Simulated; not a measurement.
# CuF2: magnetic states, part 2 of 3

Aim: for CuF2, compare magnetic states; the runs are relaxing cell and atoms and single point.

DFT PBE, scalar-relativistic, plane waves, PAW.

### Step 3. Single point: total moment held at 4 μB

Contents of input.yaml:

```yaml
crystal:
  lattice:
    - [6.64, 0.0, 0.0]
    - [0.0, 4.54, 0.0]
    - [-2.7868682953, 0.0, 4.5589330534]
  atoms:
    - { symbol: Cu, position: [0.0, 0.0, 0.0], spin: 1.0 }
    - { symbol: Cu, position: [0.5, 0.0, 0.0], spin: 1.0 }
    - { symbol: Cu, position: [0.0, 0.5, 0.5], spin: 1.0 }
    - { symbol: Cu, position: [0.5, 0.5, 0.5], spin: 1.0 }
    - { symbol: F, position: [0.128, 0.3, 0.3] }
    - { symbol: F, position: [0.628, 0.3, 0.3] }
    - { symbol: F, position: [0.372, 0.8, 0.2] }
    - { symbol: F, position: [0.872, 0.8, 0.2] }
    - { symbol: F, position: [0.372, 0.7, 0.7] }
    - { symbol: F, position: [0.872, 0.7, 0.7] }
    - { symbol: F, position: [0.128, 0.2, 0.8] }
    - { symbol: F, position: [0.628, 0.2, 0.8] }
magnetization:
  spin_polarized: true
  initial_magnetization: 4
  spin_locking: { lock_magnetization: hard }
scf:
  occupations: { method: gaussian, width: 0.02 }
output:
  forces: true
  stress: true
  populations: true
hamiltonian:
  xc: pbe
kpoints:
  mp_grid: { grid: [4, 6, 5] }
```

The run is started by

```console
$ dft run input.yaml --threads 8 --pin off --max-ram 16384MiB --backend cpu --events-out ev --progress --plain --runs-dir out
```

Log, shortened:

```text
Warning: output.stress: scf.convergence.dr2_threshold = 1e-7 eV (the SCF's general default) is looser than the 1.2e-9 eV advised for a printed stress (1e-10 eV for each atom of the cell: 12). What an SCF threshold leaves in a stress goes as its square root, and in the free energy as the [...]
Warning: RAYON_NUM_THREADS=8 ignored (pool sized by the plan → 8); use --threads N
[...]
Pseudopotentials: kind: paw
Pseudopotential: Cu, paw, valence charge 19, recommended cutoff 420 eV (normal), Cu.paw
Pseudopotential: F, paw, valence charge 7, recommended cutoff 420 eV (normal), F.paw
[...]
       -0.904074      -0.000000       5.702629
  P = ⅓ Tr σ = 6.1030 GPa (61.030 kbar)
--- Band table (eV; the first three rows and the last of 88) ---
[...]
--- Löwdin populations: 12 sites ---
  site symbol       q [e]    m [muB]
     0     Cu     17.6740     0.6868
     1     Cu     17.6740     0.6868
     2     Cu     17.6740     0.6868
     3     Cu     17.6740     0.6868
     4      F      7.5975     0.1523
     5      F      7.5975     0.1523
     6      F      7.5975     0.1523
     7      F      7.5975     0.1523
     8      F      7.5975     0.1523
     9      F      7.5975     0.1523
    10      F      7.5975     0.1523
    11      F      7.5975     0.1523
  spilling = 0.003972 (of n_electrons = 132.000000)
```

Run time: 4.2 s. Hardware: 8 threads of AMD EPYC 9R45 (Zen 5), shared host; peak memory 1.3 GiB.

Site by site:

```tsv
atom	moment in the atom's sphere (μB)	Löwdin electrons
Cu1	0.73	17.67
Cu2	0.73	17.67
Cu3	0.73	17.67
Cu4	0.73	17.67
F5	0.13	7.60
F6	0.13	7.60
F7	0.13	7.60
F8	0.13	7.60
F9	0.13	7.60
F10	0.13	7.60
F11	0.13	7.60
F12	0.13	7.60
```

The Löwdin counts miss 0.52 of the 132 electrons, which the atomic orbitals do not span, so they are no charges.

### Step 4. Single point: moments ++−−

Edit input.yaml of step 3 so:

```diff
@@ -8,4 +8,4 @@
     - { symbol: Cu, position: [0.5, 0.0, 0.0], spin: 1.0 }
-    - { symbol: Cu, position: [0.0, 0.5, 0.5], spin: 1.0 }
-    - { symbol: Cu, position: [0.5, 0.5, 0.5], spin: 1.0 }
+    - { symbol: Cu, position: [0.0, 0.5, 0.5], spin: -1.0 }
+    - { symbol: Cu, position: [0.5, 0.5, 0.5], spin: -1.0 }
     - { symbol: F, position: [0.128, 0.3, 0.3] }
@@ -20,4 +20,2 @@
   spin_polarized: true
-  initial_magnetization: 4
-  spin_locking: { lock_magnetization: hard }
 scf:
```

The run is started by

```console
$ dft run input.yaml --threads 8 --pin off --max-ram 16384MiB --backend cpu --events-out ev --progress --plain --runs-dir out
```

Log, shortened:

```text
Warning: RAYON_NUM_THREADS=8 ignored (pool sized by the plan → 8); use --threads N
[...]
[... 4 set-up lines as earlier in the session ...]
[...]
Crystal: 12 atoms, lattice volume = 137.432 Å³
[...]
--- Löwdin populations: 12 sites ---
  site symbol       q [e]    m [muB]
     0     Cu     17.6842     0.5882
     1     Cu     17.6842     0.5882
     2     Cu     17.6841    -0.5883
     3     Cu     17.6841    -0.5883
     4      F      7.5932    -0.0010
     5      F      7.5932    -0.0010
     6      F      7.5932     0.0010
     7      F      7.5932     0.0010
     8      F      7.5932    -0.0010
     9      F      7.5932    -0.0010
    10      F      7.5932     0.0010
    11      F      7.5932     0.0010
  spilling = 0.003925 (of n_electrons = 132.000000)
```

Wall time 6.6 s (8 threads of AMD EPYC 9R45 (Zen 5), shared host); peak memory 1.4 GiB.

Per atom:

```tsv
atom	moment in the atom's sphere (μB)	Löwdin electrons
Cu1	0.62	17.68
Cu2	0.62	17.68
Cu3	-0.62	17.68
Cu4	-0.62	17.68
F5	0.00	7.59
F6	0.00	7.59
F7	0.00	7.59
F8	0.00	7.59
F9	0.00	7.59
F10	0.00	7.59
F11	0.00	7.59
F12	0.00	7.59
```

The Löwdin counts miss 0.52 of the 132 electrons, which the atomic orbitals do not span, so they are no charges.

### Step 5. Single point: moments +−−+

Edit input.yaml of step 4 so:

```diff
@@ -7,5 +7,5 @@
     - { symbol: Cu, position: [0.0, 0.0, 0.0], spin: 1.0 }
-    - { symbol: Cu, position: [0.5, 0.0, 0.0], spin: 1.0 }
+    - { symbol: Cu, position: [0.5, 0.0, 0.0], spin: -1.0 }
     - { symbol: Cu, position: [0.0, 0.5, 0.5], spin: -1.0 }
-    - { symbol: Cu, position: [0.5, 0.5, 0.5], spin: -1.0 }
+    - { symbol: Cu, position: [0.5, 0.5, 0.5], spin: 1.0 }
     - { symbol: F, position: [0.128, 0.3, 0.3] }
@@ -26,2 +26,6 @@
   populations: true
+  write_density: true
+  write_potential: true
+  elf: true
+  volumetric_format: npy
 hamiltonian:
```

The run is started by

```console
$ dft run input.yaml --threads 8 --pin off --max-ram 16384MiB --backend cpu --events-out ev --progress --plain --runs-dir out
```

Log:

```text
Warning: RAYON_NUM_THREADS=8 ignored (pool sized by the plan → 8); use --threads N
[... 9 set-up lines as earlier in the session ...]
Crystal: 12 atoms, lattice volume = 137.432 Å³
Basis set: ecut = 420 eV, 2697 PW (Γ), exchange–correlation on 90×64×72 points (8 copies of the dense FFT grid, shifted against one another)
Bands: 82, of which v1, the nominal top of the filled ones, is band 66 counted from 1 (65 counted from 0)
[... 2 set-up lines as earlier in the session ...]
Magnetic group: BNS 14.80 (UNI 87), of the structure as read, at distance tolerance 5.2e-5 Å
k-points: 44 of 120
[... 6 set-up lines as earlier in the session ...]
Starting moments: Σ|m| = 4 μB on 4 of 12 sites
Starting magnetic order: antiferromagnet; a translation exchanges its spin sublattices: spin-degenerate at every k-point
[... 2 set-up lines as earlier in the session ...]
the translation (0.5, 0, 0) carries every atom to within crystal.symmetry.tolerance of an atom of its element with the starting moment reversed, but both spin channels are solved: the dense FFT box has an odd point count along it
SCF iter   1: F=—  HF=-32977.236924 eV  |F-HF|=—  |Δ(HF+E_count)|=         —  Δρ=1.53e-1 (↑1.53e-1 ↓1.53e-1)  dr2=7.04e1  dr2_m=7.52e0  M=0.000 μB ∫|m|=0.724 μB  β_m=0.30  ethr=3.10e-3  ⟨swp⟩=5.9  Hψ=26805  notcnv=0  defer=19
preconditioner: auto → Kerker (q_TF=auto, 2.710 Å⁻¹)  [metal: Δε(μ)=0.005 eV  Ē_g=16.389 eV  σ=0.020 eV  W_gap=0.15  n_scr=42 (ndim 8)  ℏωp=31.7 eV  f_vac=0.125  D(μ)=15.08/eV (n_scr^D=210)]
spin=Collinear: Kerker preconditioning applied to the charge; magnetization (m = ρ↑ − ρ↓) channel mixes plain (no charge-response kernel on spin).
SCF iter   2: F=—  HF=-32963.271838 eV  |F-HF|=—  |Δ(HF+E_count)|=    1.40e1  Δρ=4.45e-2 (↑4.45e-2 ↓4.45e-2)  dr2=4.02e0  dr2_m=1.17e0  M=0.000 μB ∫|m|=1.884 μB  β_m=0.30  ethr=3.10e-3  ⟨swp⟩=3.1  Hψ=15206  notcnv=0  defer=888
preconditioner: auto → Resta (q_TF=auto, 2.710 Å⁻¹)  ε∞=5.0  [insulator: Δε(μ)=0.181 eV  Ē_g=15.757 eV  σ=0.020 eV  W_gap=1.00  n_scr=42 (ndim 8)  ℏωp=31.7 eV  f_vac=0.123  D(μ)=0.00/eV (n_scr^D=0)  ε∞_Penn≈5.0]
spin=Collinear: Resta preconditioning applied to the charge; magnetization (m = ρ↑ − ρ↓) channel mixes plain (no charge-response kernel on spin).
spin-set hold released at iteration 2 (site moments show no strong build): the magnetisation degrees of freedom join the quasi-Newton model from the next iteration; the mixer history was kept
SCF iter   3: F=—  HF=-32962.430437 eV  |F-HF|=—  |Δ(HF+E_count)|=   8.41e-1  Δρ=2.55e-2 (↑2.55e-2 ↓2.55e-2)  dr2=1.21e0  dr2_m=3.26e-1  M=0.000 μB ∫|m|=2.217 μB  β_m=0.19  ethr=3.04e-3  ⟨swp⟩=2.3  Hψ=10638  notcnv=0  defer=934
SCF iter   4: F=—  HF=-32962.596254 eV  |F-HF|=—  |Δ(HF+E_count)|=   1.66e-1  Δρ=1.58e-2 (↑1.58e-2 ↓1.58e-2)  dr2=3.55e-1  dr2_m=9.24e-2  M=0.000 μB ∫|m|=2.550 μB  β_m=0.60  ethr=9.16e-4  ⟨swp⟩=2.6  Hψ=9770  notcnv=0  defer=934
SCF iter   5: F=—  HF=-32963.402595 eV  |F-HF|=—  |Δ(HF+E_count)|=   8.06e-1  Δρ=1.06e-2 (↑1.06e-2 ↓1.05e-2)  dr2=1.88e-1  dr2_m=6.12e-2  M=0.000 μB ∫|m|=3.126 μB  β_m=0.73  ethr=2.69e-4  ⟨swp⟩=3.0  Hψ=14673  notcnv=0  defer=930
SCF iter   6: F=—  HF=-32963.418659 eV  |F-HF|=—  |Δ(HF+E_count)|=   1.61e-2  Δρ=1.21e-3 (↑1.21e-3 ↓1.19e-3)  dr2=2.93e-3  dr2_m=3.51e-4  M=0.000 μB ∫|m|=3.235 μB  β_m=0.86  ethr=1.42e-4  ⟨swp⟩=2.1  Hψ=10722  notcnv=0  defer=930
SCF iter   7: F=—  HF=-32963.420116 eV  |F-HF|=—  |Δ(HF+E_count)|=   1.46e-3  Δρ=7.21e-4 (↑5.28e-4 ↓7.21e-4)  dr2=1.30e-3  dr2_m=5.41e-5  M=0.000 μB ∫|m|=3.218 μB  β_m=0.82  ethr=2.22e-6  ⟨swp⟩=2.0  Hψ=13024  notcnv=0  defer=930
SCF iter   8: F=—  HF=-32963.420589 eV  |F-HF|=—  |Δ(HF+E_count)|=   4.72e-4  Δρ=1.04e-3 (↑1.04e-3 ↓9.80e-4)  dr2=3.73e-3  dr2_m=8.20e-5  M=0.000 μB ∫|m|=3.219 μB  β_m=0.56  ethr=9.84e-7  ⟨swp⟩=2.0  Hψ=12882  notcnv=0  defer=930  recentre
SCF iter   9: F=—  HF=-32963.420031 eV  |F-HF|=—  |Δ(HF+E_count)|=   5.58e-4  Δρ=1.65e-4 (↑1.65e-4 ↓1.43e-4)  dr2=8.08e-5  dr2_m=5.37e-6  M=0.000 μB ∫|m|=3.220 μB  β_m=0.78  ethr=9.84e-7  ⟨swp⟩=2.6  Hψ=11605  notcnv=0  defer=930
SCF iter  10: F=—  HF=-32963.420027 eV  |F-HF|=—  |Δ(HF+E_count)|=   4.29e-6  Δρ=2.32e-5 (↑2.30e-5 ↓2.32e-5)  dr2=3.44e-6  dr2_m=3.90e-8  M=0.000 μB ∫|m|=3.222 μB  β_m=0.87  ethr=6.12e-8  ⟨swp⟩=2.1  Hψ=9517  notcnv=0  defer=930
SCF iter  11: F=—  HF=-32963.420029 eV  |F-HF|=—  |Δ(HF+E_count)|=   2.63e-6  Δρ=9.84e-6 (↑8.92e-6 ↓9.84e-6)  dr2=2.81e-7  dr2_m=2.80e-8  M=0.000 μB ∫|m|=3.222 μB  β_m=0.92  ethr=2.61e-9  ⟨swp⟩=2.0  Hψ=9927  notcnv=0  defer=930
SCF iter  12: F=—  HF=-32963.420030 eV  |F-HF|=—  |Δ(HF+E_count)|=   2.30e-7  Δρ=9.09e-6 (↑9.09e-6 ↓7.95e-6)  dr2=2.16e-7  dr2_m=1.21e-8  M=0.000 μB ∫|m|=3.222 μB  β_m=0.78  ethr=7.58e-11  ⟨swp⟩=13.9  Hψ=53535  notcnv=0
SCF iter  13: F=-32963.420030 eV  HF=-32963.420030 eV  |F-HF|=6.49e-9  |Δ(HF+E_count)|=   4.63e-8  Δρ=1.69e-6 (↑1.69e-6 ↓1.52e-6)  dr2=1.00e-8  dr2_m=2.97e-10  M=0.000 μB ∫|m|=3.222 μB  ethr=7.58e-11  ⟨swp⟩=5.4  Hψ=41750  notcnv=0
SCF 1 converged in 13 iterations: F = -32963.420030 eV  dr2 = 1.00e-8
SCF converged after 13 iterations
Magnetization: 0.0000 μB (66.0000 up, 66.0000 down)
Absolute magnetization: 3.2002 μB (∫|ρ↑−ρ↓|, with the PAW one-centre terms)
Spin contamination: 1.6421 ħ² per cell (⟨S²⟩ above its minimum at these occupations)
Per-site moments (μB) at R_I (Å): [(0.6238993064602899, 0.7865991331300128), (-0.6238951293898548, 0.7865991331300128), (-0.6238951293898551, 0.7865991331300127), (0.6238993064602901, 0.7865991331300127), (-0.000990388724480074, 0.786599133130013), (0.0009882387241574306, 0.7865991331300127), (-0.0009903887244800463, 0.786599133130013), (0.0009882387241576828, 0.7865991331300128), (0.000988238724157426, 0.7865991331300128), (-0.0009903887244800465, 0.7865991331300127), (0.0009882387241577667, 0.786599133130013), (-0.0009903887244800415, 0.7865991331300128)]
Free energy (F): -32963.420030 eV
Harris-Foulkes:  -32963.420030 eV  (|F-HF|=6.49e-9)
Internal energy: -32963.420030 eV  (E = F + TS)
E sigma→0 (E₀):  -32963.420030 eV
Fermi energy:    6.497652 eV
--- Per-component energies (eV) ---
  E_band       = -2369.420336
  E_kinetic    = 2828.759997
  E_local      = -25272.880814  (includes V_loc(G=0)·N_el)
  E_nonlocal   = 2158.678604
  E_hartree    = 10754.218767
  E_xc         = -985.243369
  E_vxc        = -1265.225274  (∫ρ·V_xc dr)
  E_paw        = -8253.283785  (= ΣΔE_a)
  E_vpaw       = -2327.210973  (= ΣTr[D̂ρ^β])
  E_aug_tail   = 0.017671  (compensation charges beyond the density's cutoff)
  E_ewald      = -14193.687101
  E_smearing   = -0.000000  (= −TS)
  E_closure    = -0.000000  (closes the sum)
  Σ components = -32963.420030   (vs F -32963.420030, Δ=0.00e0)
--- Forces (eV/Å), atoms counted from 1 ---
  atom   1  Cu    -0.00000000     0.00000000     0.00000000
  atom   2  Cu     0.00000000    -0.00000000    -0.00000000
  atom   3  Cu     0.00000000     0.00000000     0.00000000
  atom   4  Cu     0.00000000     0.00000000     0.00000000
  atom   5  F      0.07670519    -0.16417330    -0.16606033
  atom   6  F      0.07668154    -0.16414716    -0.16602912
  atom   7  F     -0.07670519    -0.16417330     0.16606033
  atom   8  F     -0.07668154    -0.16414716     0.16602912
  atom   9  F     -0.07668154     0.16414716     0.16602912
  atom  10  F     -0.07670519     0.16417330     0.16606033
  atom  11  F      0.07668154     0.16414716    -0.16602912
  atom  12  F      0.07670519     0.16417330    -0.16606033
  max |Σ_I F_I| component: 5.55e-17 eV/Å
--- Stress (GPa, compression-positive) ---
        6.136434       0.000000      -0.166882
        0.000000       5.169244      -0.000000
       -0.166882      -0.000000       4.971592
  P = ⅓ Tr σ = 5.4258 GPa (54.258 kbar)
--- Band table (eV; the first three rows and the last of 88) ---
  k-point 0 ↑: bands = ["-106.1465", "-106.1465", "-105.3018", "-105.3018", "-63.9792", "-63.9791", "-63.9007", "-63.9007", "-62.8874", "-62.8873", "-62.8487", "-62.8487", "-62.6412", "-62.6410", "-62.3347", "-62.3346", "-17.0737", "-16.5469", "-16.4450", "-16.4447", "-16.2767", "-16.2687", "-16.2266", "-16.1949", "-1.0270", "-0.4752", "-0.0471", "0.2699", "0.6063", "0.7103", "0.7131", "0.7653", "1.0575", "1.0895", "1.2958", "1.3292", "1.4645", "1.4709", "1.9690", "2.0385", "2.0727", "2.9056", "2.9248", "3.0372", "3.1737", "3.3108", "3.3219", "3.5110", "4.1115", "4.1274", "4.3619", "4.4116", "4.4245", "4.4993", "4.5991", "4.7151", "4.8294", "4.9667", "5.0859", "5.1511", "5.1719", "5.2343", "5.4140", "6.0133", "6.1312", "6.2428", "7.2471", "7.2557", "9.6288", "14.3017", "15.0268", "15.1522", "15.2808", "15.6100", "15.9428", "16.0664", "18.6568", "19.0962", "19.7338", "19.9180", "20.0671", "20.2020"]
  k-point 1 ↑: bands = ["-106.1465", "-106.1465", "-105.3018", "-105.3018", "-63.9792", "-63.9791", "-63.9007", "-63.9007", "-62.8874", "-62.8873", "-62.8487", "-62.8487", "-62.6411", "-62.6410", "-62.3347", "-62.3346", "-17.0078", "-16.5716", "-16.4755", "-16.3894", "-16.3854", "-16.2589", "-16.2012", "-16.1987", "-0.8255", "-0.3231", "-0.0155", "0.1819", "0.4982", "0.5544", "0.8368", "1.0057", "1.1259", "1.1682", "1.2084", "1.3755", "1.3904", "1.4914", "1.9656", "1.9858", "2.1334", "2.6646", "2.7638", "2.8811", "2.9022", "2.9264", "3.1865", "3.4878", "4.3215", "4.3565", "4.4764", "4.5361", "4.5751", "4.5823", "4.6522", "4.8259", "4.8826", "4.9649", "5.0966", "5.1359", "5.1472", "5.2871", "5.3701", "5.9091", "6.0663", "6.1710", "7.0719", "7.1235", "10.1607", "14.0300", "14.3562", "14.7760", "15.2541", "15.8721", "16.2382", "17.2197", "18.4018", "19.3051", "19.3634", "19.4281", "19.7572", "20.2593"]
  k-point 2 ↑: bands = ["-106.1465", "-106.1465", "-105.3018", "-105.3018", "-63.9792", "-63.9792", "-63.9007", "-63.9007", "-62.8874", "-62.8874", "-62.8487", "-62.8487", "-62.6411", "-62.6410", "-62.3347", "-62.3346", "-16.8303", "-16.5976", "-16.5753", "-16.5353", "-16.2978", "-16.2350", "-16.2281", "-16.2080", "-0.3184", "-0.0123", "0.0335", "0.0694", "0.3378", "0.4542", "0.8279", "0.8548", "1.2703", "1.3058", "1.3357", "1.4094", "1.5618", "1.6183", "1.8737", "2.0000", "2.0114", "2.1240", "2.2110", "2.3740", "2.7978", "2.8892", "3.1544", "3.3273", "4.5714", "4.5828", "4.6019", "4.6224", "4.7260", "4.7557", "4.8402", "4.9201", "4.9861", "4.9944", "5.1021", "5.1709", "5.2366", "5.2854", "5.3978", "5.6352", "5.9572", "6.0481", "6.7776", "6.8438", "11.4372", "12.9555", "13.9055", "14.1503", "15.7924", "16.2360", "16.8005", "17.5934", "18.6549", "18.9795", "19.0965", "19.3255", "19.7683", "20.7446"]
  k-point 43 ↓: bands = ["-106.1466", "-106.1466", "-105.3018", "-105.3018", "-63.9792", "-63.9792", "-63.9007", "-63.9007", "-62.8873", "-62.8873", "-62.8486", "-62.8486", "-62.6411", "-62.6411", "-62.3346", "-62.3346", "-16.5841", "-16.5841", "-16.5493", "-16.5493", "-16.3286", "-16.3286", "-16.2948", "-16.2948", "-0.4618", "-0.4618", "-0.1795", "-0.1795", "0.5446", "0.5446", "0.6604", "0.6604", "1.4837", "1.4837", "1.6181", "1.6181", "1.6690", "1.6690", "2.0503", "2.0503", "2.3818", "2.3818", "2.5025", "2.5025", "2.7563", "2.7563", "2.9478", "2.9478", "4.4402", "4.4402", "4.4784", "4.4784", "4.5688", "4.5688", "4.7510", "4.7510", "5.0128", "5.0128", "5.1845", "5.1845", "5.4198", "5.4198", "5.5848", "5.5848", "5.9852", "5.9852", "6.7903", "6.7903", "13.4287", "13.4287", "13.8832", "13.8832", "15.7384", "15.7384", "16.4760", "16.4760", "18.1081", "18.1081", "18.2355", "18.2355", "21.0813", "21.0813"]
--- Löwdin populations: 12 sites ---
  site symbol       q [e]    m [muB]
     0     Cu     17.6858     0.5906
     1     Cu     17.6858    -0.5906
     2     Cu     17.6858    -0.5906
     3     Cu     17.6858     0.5906
     4      F      7.5925    -0.0019
     5      F      7.5924     0.0019
     6      F      7.5925    -0.0019
     7      F      7.5924     0.0019
     8      F      7.5924     0.0019
     9      F      7.5925    -0.0019
    10      F      7.5924     0.0019
    11      F      7.5925    -0.0019
  spilling = 0.003919 (of n_electrons = 132.000000)
```

Wall time 4.8 s (8 threads of AMD EPYC 9R45 (Zen 5), shared host); peak memory 1.3 GiB.

Per atom:

```tsv
atom	moment in the atom's sphere (μB)	Löwdin electrons
Cu1	0.62	17.69
Cu2	-0.62	17.69
Cu3	-0.62	17.69
Cu4	0.62	17.69
F5	0.00	7.59
F6	0.00	7.59
F7	0.00	7.59
F8	0.00	7.59
F9	0.00	7.59
F10	0.00	7.59
F11	0.00	7.59
F12	0.00	7.59
```

The Löwdin counts miss 0.52 of the 132 electrons, which the atomic orbitals do not span, so they are no charges.

Density in a lattice plane of the grid's cell (edges 6.64 and 5.34 Å, at 0.000 of the third edge), which holds Cu.

Values in e/Å³, 10 rows by 12 columns:
```
 7.95  0.54  0.24  0.16  0.45  6.59  7.95  0.54  0.24  0.16  0.45  6.59
 0.28  0.32  0.30  0.13  0.22  0.53  0.28  0.32  0.30  0.13  0.22  0.53
 0.12  0.21  0.12  0.06  0.08  0.09  0.12  0.21  0.12  0.06  0.08  0.09
 0.05  0.05  0.03  0.03  0.04  0.04  0.05  0.05  0.03  0.03  0.04  0.04
 0.00  0.02  0.02  0.02  0.02  0.02  0.00  0.02  0.02  0.02  0.02  0.02
 0.05  0.04  0.04  0.03  0.03  0.05  0.05  0.04  0.04  0.03  0.03  0.05
 0.12  0.09  0.08  0.06  0.12  0.21  0.12  0.09  0.08  0.06  0.12  0.21
 0.28  0.53  0.22  0.13  0.30  0.32  0.28  0.53  0.22  0.13  0.30  0.32
 7.95  6.59  0.45  0.16  0.24  0.54  7.95  6.59  0.45  0.16  0.24  0.54
70.06  6.61  0.23  0.12  0.23  6.61 70.06  6.61  0.23  0.12  0.23  6.61
```
Columns run along the first of these edges and rows up along the second, over one cell in 12 and 10 even steps from the bottom left corner. Atoms in the plane (fractional): Cu at (0.00, 0.00), Cu at (0.50, 0.00).

ELF in the same plane.

Values, 10 rows by 12 columns:
```
0.37 0.11 0.24 0.10 0.13 0.33 0.37 0.11 0.24 0.10 0.13 0.33
0.09 0.37 0.51 0.09 0.10 0.14 0.09 0.37 0.51 0.09 0.10 0.14
0.11 0.46 0.24 0.03 0.05 0.05 0.11 0.46 0.24 0.03 0.05 0.05
0.06 0.09 0.02 0.01 0.03 0.02 0.06 0.09 0.02 0.01 0.03 0.02
0.01 0.01 0.01 0.01 0.01 0.01 0.01 0.01 0.01 0.01 0.01 0.01
0.06 0.02 0.03 0.01 0.02 0.09 0.06 0.02 0.03 0.01 0.02 0.09
0.11 0.05 0.05 0.03 0.24 0.46 0.11 0.05 0.05 0.03 0.24 0.46
0.09 0.14 0.10 0.09 0.51 0.37 0.09 0.14 0.10 0.09 0.51 0.37
0.37 0.33 0.13 0.10 0.24 0.11 0.37 0.33 0.13 0.10 0.24 0.11
0.93 0.32 0.08 0.04 0.08 0.32 0.93 0.32 0.08 0.04 0.08 0.32
```
Columns run along the first of these edges and rows up along the second, over one cell in 12 and 10 even steps from the bottom left corner. Atoms in the plane (fractional): Cu at (0.00, 0.00), Cu at (0.50, 0.00).

Both are smooth fields of the valence electrons: close to the nuclei they are not physical.

Spin density (up less down) in a lattice plane of the grid's cell (edges 6.64 and 5.34 Å, at 0.000 of the third edge), which holds Cu.

Ten even steps from '0' (-2.92 e/Å³) to '9' (2.92 e/Å³):
```
755544455543244455544456
555444455444444555544555
444444555455555555444544
444444555555555555444444
444445555555555554444444
545555555554454444444445
445555555554554444444445
555555544444444444555555
454444444445545555555554
554444444445445555555554
444444445555555555554444
444444455555555555544444
444544455555555455544444
555544555544444455444455
765444555444234555444555
975544555442024455544557
```
Columns run along the first of these edges and rows up along the second, over one cell in 24 and 16 even steps from the bottom left corner. Atoms in the plane (fractional): Cu at (0.00, 0.00), Cu at (0.50, 0.00).

The highest ELF values outside the cores: 0.84 in the shell around F, 0.6 Å from F; 0.84 beside F, off the lines to its neighbours, 0.6 Å from F.

(Continued in part 3 of 3.)
